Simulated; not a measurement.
# TaNi3: properties of a relaxed candidate

Aim: for this structure of TaNi3, compute bands, density of states and charges, tighten the relaxation, compute its phonons and repeat the electronic structure at other levels of theory.

Program: an electronic-structure code. Level of theory: DFT PBE, scalar-relativistic, plane waves, PAW, unless a step names another level. These are calculated values, not measurements.

1 further run of the same task is left out (it didn't finish).

**1. The structure to begin with**

It takes space group I4/mmm (No. 139, tetragonal). The conventional cell has a = 3.636 Å, b = 3.636 Å, c = 7.496 Å, α = 90.00°, β = 90.00°, γ = 90.00°. Ta (site symmetry 4/mmm) has 12 Ni at 2.57 to 2.61 Å as nearest neighbours. Ni (site symmetry 4/mmm) has 4 Ta at 2.57 Å and 8 Ni at 2.61 Å as nearest neighbours. Around Ni (site symmetry -4m2) lie 8 Ni at 2.57 to 2.61 Å and 4 Ta at 2.61 Å.

As a file:

```
Ta Ni
1.0
    -1.81816    1.81816    3.74804
     1.81816   -1.81816    3.74804
     1.81816    1.81816   -3.74804
Ta Ni
1 3
Direct
  0.00000 0.00000 0.00000
  0.50000 0.50000 0.00000
  0.75000 0.25000 0.50000
  0.25000 0.75000 0.50000
```

At a tolerance of 0.05 Å it has space group I4/mmm (No. 139); it has 12.39 Å³/atom, an uncorrected energy of -0.37 eV/atom over the elements.

**2. Electronic structure at the relaxed geometry**

Contents of input.yaml:

```yaml
crystal:
  lattice:
    - [-1.8181604176, 1.8181604176, 3.7480382935]
    - [1.8181604176, -1.8181604176, 3.7480382935]
    - [1.8181604176, 1.8181604176, -3.7480382935]
  atoms:
    - { symbol: Ta, position: [0.0, 0.0, 0.0] }
    - { symbol: Ni, position: [0.5, 0.5, 0.0] }
    - { symbol: Ni, position: [0.75, 0.25, 0.5] }
    - { symbol: Ni, position: [0.25, 0.75, 0.5] }
basis:
  ecutwfc: 420
kpoints:
  mp_grid: { grid: [18, 18, 18] }
  band_path:
    path:
      - [[0.0, 0.0, 0.0], [0.0, 0.0, 0.5], [0.25, 0.25, 0.25], [0.0, 0.5, 0.0], [0.0, 0.0, 0.0], [0.5, 0.5, -0.5], [0.30882966, 0.69117034, -0.30882966]]
      - [[-0.30882966, 0.30882966, 0.30882966], [0.0, 0.0, 0.0]]
      - [[0.0, 0.0, 0.5], [-0.11765933, 0.11765933, 0.5]]
      - [[0.5, 0.5, -0.11765933], [0.5, 0.5, -0.5]]
    npoints: 14
hamiltonian:
  xc: pbe
scf:
  occupations: { method: gaussian, width: 0.1 }
  n_extra_bands: 10
output:
  forces: true
  stress: true
  eigenvalues: true
  populations: true
  dos: { projected: true, de: 0.02, nscf_kmesh: { grid: [22, 22, 22] } }
  bader: true
  write_density: true
  write_potential: true
  elf: true
  volumetric_format: npy
```

Run with:

```bash
$ dft run input.yaml --threads 4 --pin off --max-ram 8192MiB --backend cpu --events-out ev --progress --plain --runs-dir out
```

Standard output:

```text
Warning: RAYON_NUM_THREADS=4 ignored (pool sized by the plan → 4); use --threads N
scf.n_extra_bands = 10 over 34 filled bands (N_el = 67.0): the run solves 44 bands
Engine: dft, aarch64-unknown-linux-gnu
Pseudopotentials: kind: paw
Pseudopotential: Ta, paw, valence charge 13, recommended cutoff 420 eV (normal), Ta.paw
Pseudopotential: Ni, paw, valence charge 18, recommended cutoff 420 eV (normal), Ni.paw
Functional definition: PBE
  parameter kappa = 0.804
  parameter beta = 0.06672455060314922
  exchange = pbe_x(kappa = kappa, mu = beta*pi^2/3)
  correlation = pbe_c(beta = beta)
Crystal: 4 atoms, lattice volume = 49.560 Å³
Basis set: ecut = 420 eV, 977 PW (Γ), exchange–correlation on 64×64×64 points (8 copies of the dense FFT grid, shifted against one another)
Bands: 44, of which v1, the nominal top of the filled ones, is band 34 counted from 1 (33 counted from 0)
Symmetry: 16 space group operations
Space group: I4/mmm (ITA 139), of the structure as read, at distance tolerance 3.7e-5 Å
k-points: 480 of 5832
Non-local potential: Ta, projectors of the file, l = 0: 3, l = 1: 2, l = 2: 2, l = 3: 1
Non-local potential: Ni, projectors of the file, l = 0: 3, l = 1: 2, l = 2: 3, l = 3: 1
PAW form: soft (Blöchl's): semilocal exchange-correlation on the pseudo side does not see the compensation charge
PAW one-centre angular grid: Ta, 590 points (default); XC on 64 Gauss nodes
PAW one-centre angular grid: Ni, 590 points (default); XC on 64 Gauss nodes
Initial density: superposition of atomic densities (neutral atoms: chi_scale 0, normalization atom), corrected by the library's trained network
Initial wavefunctions: pseudopotential atomic-orbital guess
Functional: x = pbe(κ = 0.804, μ = 0.2195149727645171), c = pbe(β = 0.06672455060314922)
SCF iter   1: F=—  HF=-27452.889586 eV  |F-HF|=—  |Δ(HF+E_count)|=         —  Δρ=7.53e-3  dr2=2.41e-2  ethr=1.77e-3  ⟨swp⟩=5.5  Hψ=70440  notcnv=0  defer=374
preconditioner: auto → Kerker (q_TF=auto, 2.869 Å⁻¹)  [metal: Δε(μ)=0.003 eV  Ē_g=8.267 eV  σ=0.100 eV  W_gap=0.02  n_scr=14 (ndim 8)  ℏωp=31.2 eV  f_vac=0.000  D(μ)=1.68/eV (n_scr^D=14)]
SCF iter   2: F=—  HF=-27452.890358 eV  |F-HF|=—  |Δ(HF+E_count)|=   7.72e-4  Δρ=2.82e-3  dr2=4.55e-3  ethr=3.59e-5  ⟨swp⟩=2.1  Hψ=38733  notcnv=0  defer=443
SCF iter   3: F=—  HF=-27452.889978 eV  |F-HF|=—  |Δ(HF+E_count)|=   3.81e-4  Δρ=1.07e-3  dr2=7.04e-4  ethr=6.80e-6  ⟨swp⟩=1.2  Hψ=19368  notcnv=0  defer=443
SCF iter   4: F=—  HF=-27452.889922 eV  |F-HF|=—  |Δ(HF+E_count)|=   5.56e-5  Δρ=1.58e-4  dr2=1.78e-5  ethr=1.05e-6  ⟨swp⟩=1.3  Hψ=19485  notcnv=0  defer=443
SCF iter   5: F=—  HF=-27452.889926 eV  |F-HF|=—  |Δ(HF+E_count)|=   3.62e-6  Δρ=3.60e-5  dr2=4.69e-7  ethr=2.65e-8  ⟨swp⟩=2.0  Hψ=27645  notcnv=0  defer=443
SCF iter   6: F=-27452.889926 eV  HF=-27452.889926 eV  |F-HF|=2.79e-8  |Δ(HF+E_count)|=   1.98e-7  Δρ=1.15e-5  dr2=7.37e-8  ethr=1.49e-10  ⟨swp⟩=13.5  Hψ=166625  notcnv=0
SCF 1 converged in 6 iterations: F = -27452.889926 eV  dr2 = 7.37e-8
  Residual-converged pass: ⟨swp⟩=1.0  Hψ=23046  notcnv=0  max |occ|·‖R‖ = 7.1e-9 eV (tolerance 1.0e-8 eV)  dr2=7.37e-8  dr2_onsite=5.89e-8  max |Δocc| = 7.1e-11
NSCF: frozen V_eff on 130 k-points
NSCF: frozen V_eff on 834 k-points
SCF converged after 6 iterations
Free energy (F): -27452.889926 eV
Harris-Foulkes:  -27452.889926 eV  (|F-HF|=2.79e-8)
Internal energy: -27452.881447 eV  (E = F + TS)
E sigma→0 (E₀):  -27452.885687 eV
Entropy (-TS):   -0.008478 eV (-2.120 meV/atom)
Fermi energy:    19.106822 eV
--- Per-component energies (eV) ---
  E_band       = -919.519887
  E_kinetic    = 1215.766688
  E_local      = -11484.307758  (includes V_loc(G=0)·N_el)
  E_nonlocal   = 1917.661784
  E_hartree    = 4826.639169
  E_xc         = -474.506501
  E_vxc        = -534.301981  (∫ρ·V_xc dr)
  E_paw        = -13284.819994  (= ΣΔE_a)
  E_vpaw       = -1687.608858  (= ΣTr[D̂ρ^β])
  E_aug_tail   = 0.001773  (compensation charges beyond the density's cutoff)
  E_ewald      = -10169.316610
  E_smearing   = -0.008478  (= −TS)
  E_closure    = -0.000000  (closes the sum)
  Σ components = -27452.889926   (vs F -27452.889926, Δ=0.00e0)
--- Forces (eV/Å), atoms counted from 1 ---
  atom   1  Ta    -0.00000000     0.00000000     0.00000000
  atom   2  Ni     0.00000000     0.00000000    -0.00000000
  atom   3  Ni    -0.00000000    -0.00000000     0.00000000
  atom   4  Ni    -0.00000000    -0.00000000     0.00000000
  max |Σ_I F_I| component: 4.16e-17 eV/Å
--- Stress (GPa, compression-positive) ---
        0.028485       0.000000      -0.000000
        0.000000       0.028485      -0.000000
       -0.000000       0.000000      -0.046854
  P = ⅓ Tr σ = 0.0034 GPa (0.034 kbar)
--- Band table (eV; the first three rows and the last of 480) ---
  k-point 0: bands = ["-84.1881", "-84.1714", "-84.1639", "-49.0267", "-44.6779", "-44.6779", "-44.6295", "-44.6058", "-44.5780", "-44.5780", "-44.5029", "-44.5029", "-44.3807", "-15.5272", "-15.5272", "-15.5222", "10.0089", "14.2833", "14.8321", "15.0645", "15.7714", "16.3862", "16.3862", "16.5005", "16.5005", "16.9216", "17.2249", "17.2249", "17.6691", "17.9012", "18.2318", "18.8181", "20.2163", "20.2220", "20.4129", "20.4129", "21.1148", "22.7981", "26.7131", "26.7131", "27.4670", "29.0014", "29.4281", "29.4281"]
  k-point 1: bands = ["-84.1879", "-84.1714", "-84.1641", "-49.0267", "-44.6785", "-44.6778", "-44.6291", "-44.6054", "-44.5784", "-44.5756", "-44.5053", "-44.5027", "-44.3808", "-15.5305", "-15.5292", "-15.5220", "10.0978", "14.3393", "14.8930", "15.0988", "15.8014", "16.2873", "16.4273", "16.4458", "16.5272", "16.9446", "17.1995", "17.2318", "17.6861", "17.9032", "18.2115", "18.7740", "19.8462", "20.1494", "20.2355", "20.3981", "21.7469", "22.5089", "26.6897", "26.7222", "27.4897", "27.9782", "29.6635", "30.1216"]
  k-point 2: bands = ["-84.1873", "-84.1714", "-84.1647", "-49.0266", "-44.6801", "-44.6775", "-44.6277", "-44.6044", "-44.5797", "-44.5686", "-44.5124", "-44.5023", "-44.3809", "-15.5394", "-15.5347", "-15.5216", "10.3603", "14.4988", "15.0721", "15.1981", "15.8912", "16.0212", "16.2893", "16.5416", "16.6058", "17.0069", "17.1319", "17.2637", "17.6935", "17.9042", "18.1535", "18.6726", "19.1092", "19.9673", "20.2620", "20.3579", "21.8295", "22.6609", "26.5573", "26.7585", "26.8581", "27.5617", "30.0507", "30.3318"]
  k-point 479: bands = ["-84.1812", "-84.1783", "-84.1639", "-49.0286", "-44.6827", "-44.6827", "-44.6183", "-44.6049", "-44.5715", "-44.5715", "-44.5044", "-44.5044", "-44.3895", "-15.5402", "-15.5262", "-15.5262", "12.4243", "13.2878", "13.8547", "14.7956", "15.0954", "15.0954", "15.8179", "16.1307", "17.1552", "17.6970", "17.7079", "17.7079", "18.2123", "18.2123", "18.3069", "18.3627", "18.8172", "20.7639", "21.5786", "21.7275", "21.7275", "22.0284", "22.0284", "22.6290", "29.5449", "30.2331", "31.5549", "31.5549"]
--- Löwdin populations: 4 sites ---
  site symbol       q [e]
     0     Ta     13.0273
     1     Ni     17.7767
     2     Ni     17.7167
     3     Ni     17.7167
  spilling = 0.011380 (of n_electrons = 67.000000)
--- Bader charges: 4 sites ---
  site symbol  charge [e]  shift [e]
     0     Ta      1.2179     0.0004
     1     Ni     -0.4209     0.0000
     2     Ni     -0.3985     0.0002
     3     Ni     -0.3985     0.0002
  estimated error of the sums over rays = 8.2e-4 e
```

It took 50 s on 4 threads of Arm Neoverse V1, shared host; peak memory 1.3 GiB.

By site:

```
atom  Löwdin electrons  Bader charge (e)  Bader volume (Å³)
 Ta1             13.03             +1.22               13.2
 Ni2             17.78             -0.42               12.1
 Ni3             17.72             -0.40               12.1
 Ni4             17.72             -0.40               12.1
```

The Löwdin counts miss 0.76 of the 67 electrons, which the atomic orbitals do not span, so they are no charges.

From bands.tsv, the levels nearest the Fermi level at the path's corners, in eV from the Fermi level:

```tsv
point	band 30	band 31	band 32	band 33	band 34	band 35	band 36	band 37
Γ	-1.21	-0.88	-0.29	1.11	1.11	1.31	1.31	2.01
X	-1.24	-1.13	-0.69	-0.27	0.17	0.90	0.98	1.43
P	-1.54	-1.54	-1.51	-0.91	0.80	0.80	1.09	1.09
N	-1.38	-1.33	-0.90	-0.74	-0.45	0.32	1.92	2.35
Γ	-1.21	-0.88	-0.29	1.11	1.11	1.31	1.31	2.01
M	-0.90	-0.80	-0.74	-0.29	1.66	2.47	2.62	2.62
S	-1.39	-1.27	-0.94	-0.75	-0.48	0.62	2.19	2.49
S0	-1.39	-1.27	-0.94	-0.75	-0.48	0.62	2.19	2.49
Γ	-1.21	-0.88	-0.29	1.11	1.11	1.31	1.31	2.01
X	-1.24	-1.13	-0.69	-0.27	0.17	0.90	0.98	1.43
R	-1.26	-1.04	-1.04	-0.77	-0.52	0.92	1.56	1.77
G	-1.26	-1.04	-1.04	-0.77	-0.52	0.92	1.56	1.77
M	-0.90	-0.80	-0.74	-0.29	1.66	2.47	2.62	2.62
```

Counts of states by energy window (eV from the Fermi level), total and by projection:

```csv
from,to,total,Ta 5d,Ni 4s,Ni 3d
-8,-7,0.38,0.01,0.23,0.01
-7,-6,0.60,0.05,0.33,0.03
-6,-5,1.22,0.27,0.52,0.25
-5,-4,3.30,0.92,0.64,1.53
-4,-3,5.82,1.04,0.17,4.36
-3,-2,8.93,0.67,0.19,7.73
-2,-1,9.91,0.66,0.18,8.77
-1,0,4.65,0.38,0.16,3.92
0,1,2.48,0.98,0.22,1.07
1,2,3.15,1.81,0.10,1.07
2,3,2.38,1.40,0.12,0.54
3,4,2.03,0.80,0.36,0.27
4,5,0.79,0.20,0.16,0.07
5,6,0.83,0.17,0.16,0.06
```

Below -8 eV lie 32 or so more states.

Axes a, b and c in the maps are those of this run's conventional cell (a, b, c = 3.636, 3.636, 7.496 Å).

Density in a lattice plane of the grid's cell (edges 3.64 and 7.50 Å, at 0.000 of the third edge), which holds Ta and Ni.

Ten even steps from '0' (0.16 e/Å³) to '9' (53.88 e/Å³):
```
000000000000
000000000000
000000000000
000001310000
000004940000
000001310000
000000000000
000000000000
310000000001
950000000005
310000000001
000000000000
000000000000
000001310000
000004940000
000001310000
000000000000
000000000000
000000000000
000000000000
```
Columns run along the first of these edges and rows up along the second, over one cell in 12 and 20 even steps from the bottom left corner. Atoms in the plane (fractional): Ta at (0.00, 0.00), Ni at (0.00, 0.50), Ni at (0.50, 0.75), Ni at (0.50, 0.25).

ELF in the same plane.

Ten even steps from ' ' (0.00) to '@' (0.73):
```
**@@@@--::==++==::--@@@@
##**==--==------==--==**
..::--==----------==--::
----==----++**++----==--
----::::==##@@##==::::--
----::::--++**++--::::--
::::--::::::--::::::--::
--::::--------------::::
**++--::==++++++==::--++
@@##==::--==++==--::==##
**++--::==++++++==::--++
--::::--------------::::
::::--::::::--::::::--::
----::::--++**++--::::--
----::::==##@@##==::::--
----==----++**++----==--
..::--==----------==--::
##**==--==------==--==**
**@@@@--::==++==::--@@@@
  ==@@++..==++==..++@@==
```
Columns run along the first of these edges and rows up along the second, over one cell in 12 and 20 even steps from the bottom left corner. Atoms in the plane (fractional): Ta at (0.00, 0.00), Ni at (0.00, 0.50), Ni at (0.50, 0.75), Ni at (0.50, 0.25).

Both are smooth fields of the valence electrons: close to the nuclei they are not physical.

[end of part 1 of 4]
